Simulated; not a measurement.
**Zr2Fe: a trial structure relaxed**

Where does Zr2Fe go from the start given, structure reported for this formula (I4/mcm, No. 140)?

Method: DFT PBE, scalar-relativistic, plane waves, PAW.

## (1) The starting structure

Symmetry: I4/mcm, No. 140, tetragonal system. The conventional cell has a = 6.385 Å, b = 6.385 Å, c = 5.596 Å, α = 90.00°, β = 90.00°, γ = 90.00°. Around Zr (site symmetry m2m) lie 4 Fe at 2.75 Å and 3 Zr at 3.12 to 3.13 Å. Fe (site symmetry 422) is surrounded by 8 Zr at 2.75 Å and 2 Fe at 2.80 Å.

Structure file:

```
Zr Fe
1.0
    -3.19250    3.19250    2.79800
     3.19250   -3.19250    2.79800
     3.19250    3.19250   -2.79800
Zr Fe
4 2
Direct
  0.67280 0.17280 0.84560
  0.17280 0.32720 0.50000
  0.32720 0.82720 0.15440
  0.82720 0.67280 0.50000
  0.25000 0.25000 0.00000
  0.75000 0.75000 0.00000
```

## (2) Quick check of gap, pressure and forces

The input, input.yaml:

```yaml
crystal:
  lattice:
    - [-3.1925, 3.1925, 2.798]
    - [3.1925, -3.1925, 2.798]
    - [3.1925, 3.1925, -2.798]
  atoms:
    - { symbol: Zr, position: [0.6728, 0.1728, 0.8456] }
    - { symbol: Zr, position: [0.1728, 0.3272, 0.5] }
    - { symbol: Zr, position: [0.3272, 0.8272, 0.1544] }
    - { symbol: Zr, position: [0.8272, 0.6728, 0.5] }
    - { symbol: Fe, position: [0.25, 0.25, 0.0], spin: 4.0 }
    - { symbol: Fe, position: [0.75, 0.75, 0.0], spin: 4.0 }
basis:
  ecutwfc: 420
kpoints:
  mp_grid: { grid: [4, 4, 4] }
hamiltonian:
  xc: pbe
scf:
  occupations: { method: gaussian, width: 0.1 }
  lower_state_search: "off"
output:
  forces: true
  stress: true
  eigenvalues: true
  populations: true
magnetization:
  spin_polarized: true
```

Started as:

```sh
$ dft run input.yaml --threads 1 --pin off --max-ram 2560MiB --backend cpu --events-out ev --progress --plain --runs-dir out
```

Log (excerpt; [...] marks lines left out):

```text
[...]
SCF converged after 28 iterations
Magnetization: 0.0000 μB (40.0000 up, 40.0000 down)
Absolute magnetization: 0.0001 μB (∫|ρ↑−ρ↓|, with the PAW one-centre terms)
Spin contamination: 0.0000 ħ² per cell (⟨S²⟩ above its minimum at these occupations)
Per-site moments (μB) at R_I (Å): [(-4.934445518304137e-6, 1.1326241479105024), (-4.9344455180999625e-6, 1.1326241479105026), (-4.934445518226806e-6, 1.1326241479105024), (-4.934445518204592e-6, 1.1326241479105028), (3.813185523395065e-5, 1.1326241479105024), (3.813185523365394e-5, [...]
Free energy (F): -25697.163517 eV
[...]
E sigma→0 (E₀):  -25697.149681 eV
Entropy (-TS):   -0.027672 eV (-4.612 meV/atom)
[...]
  atom   4  Zr     0.29452946    -0.29452946     0.00000000
  atom   5  Fe    -0.00000000     0.00000000     0.00000000
  atom   6  Fe    -0.00000000    -0.00000000     0.00000000
[...]
--- Stress (GPa, compression-positive) ---
       -4.216686       0.000000       0.000000
        0.000000      -4.216686       0.000000
       -0.000000      -0.000000      -0.425770
  P = ⅓ Tr σ = -2.9530 GPa (-29.530 kbar)
--- Band table (eV; the first three rows and the last of 26) ---
[...]
--- Löwdin populations: 6 sites ---
  site symbol       q [e]    m [muB]
     0     Zr     11.9042    -0.0000
     1     Zr     11.9042    -0.0000
     2     Zr     11.9042    -0.0000
     3     Zr     11.9042    -0.0000
     4     Fe     15.8941     0.0000
     5     Fe     15.8941     0.0000
  spilling = 0.007435 (of n_electrons = 80.000000)
```

Run time: 33 s. Hardware: 1 thread of Arm Neoverse V1, shared host; peak memory 0.46 GiB.

Per atom:

| atom | Löwdin electrons |
| --- | --- |
| Zr1 | 11.90 |
| Zr2 | 11.90 |
| Zr3 | 11.90 |
| Zr4 | 11.90 |
| Fe5 | 15.89 |
| Fe6 | 15.89 |

The Löwdin counts miss 0.59 of the 80 electrons, which the atomic orbitals do not span, so they are no charges.

The probe gives pressure -3.0 GPa, largest force 0.42 eV/Å, gap on this mesh none (metal). The gap decides the next run's mesh: 10×10×10 points.

(Continued in part 2 of 3.)
